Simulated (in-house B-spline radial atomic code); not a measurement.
# N⁴⁺: partial-wave convergence of RPA

Aim: find how fast the RPA correlation energy and the G0W0 level of N⁴⁺ converge with the highest angular momentum of the empty states (PBE0 start).

Method: RPA, second order, AC-SOSEX and G0W0 (contour deformation) on a non-relativistic mean field, all electrons; no spin-orbit coupling, Breit or QED terms. Code: an in-house B-spline radial atomic code, version 1.

### Step 1. What is computed

```
element        : nitrogen (Z = 7)
charge         : +4
electrons      : 3
configuration  : [He] 2s1
Hamiltonian    : non-relativistic, point nucleus
values of lmax : 2, 3, 4, 5, 6, 7, 8, 9, 10, 11
```

Outer shells as boxes (Hund's rule):

N4+
```
[He] core
2s [↑ ]
```

### Step 2. The run with lmax = 2

The run's settings:

```ini
Z = 7
electrons = 3.0
configuration = [He] 2s1
hamiltonian = nr
method = pbe0
lmax = 2
spin_polarised = True
box_radius = 11.96
intervals = 44
```

Launch:

```sh
$ python run_gw.py task.json out
```

task.json lists these runs, among others, and the program works through them in turn.

Further steps of the session: The run with lmax = 3; The run with lmax = 4; The run with lmax = 5; The run with lmax = 6; The run with lmax = 7; The run with lmax = 8; The run with lmax = 9; The run with lmax = 10; The run with lmax = 11.

**Question.** What will these runs give? Wanted: highest level, mean field; highest level, G0W0; RPA correlation energy; RPA+SOSEX.

The runs gave:

```
                                       quantity                                                          value
highest level, mean field (range over the runs)                                                    -91.7049 eV
      highest level, G0W0 (range over the runs)                                        -99.2588 to -99.2528 eV
                         RPA correlation energy                                     -0.1350 to -0.1347 hartree
                                      RPA+SOSEX                                     -0.0487 to -0.0485 hartree
          measured ionisation energy (2s shell)  97.890 eV (NIST Atomic Spectra Database, ionization energies)
            G0W0 removal energy less that value                                              +1.36 to +1.37 eV
```

At lmax = 2 the plain sum holds 95.9 % of the last extrapolated value, at lmax = 11 it holds 99.9 %. With the tail added, the runs differ from the last by up to 0.3 %, and from lmax = 2 on all values lie within 0.5 % of the last; the plain sum reaches 99 % at lmax = 4. The extrapolated value still moves by 0.0023 millihartree in the last step. The G0W0 level varies by 0.0060 eV over the range. At the highest cut G0W0 misses the measured ionisation energy, 97.890 eV, by +1.37 eV (+1.4 %).

**Sources of the measured values.**

From NIST Atomic Spectra Database, ionization energies: ionisation energy of N⁴⁺ 97.8901 eV.

Timing: 10 timed runs behind this took 0.3 to 0.9 s of wall time each (median 0.65 s), on one thread of Arm Neoverse N1. The hosts were shared with other jobs.
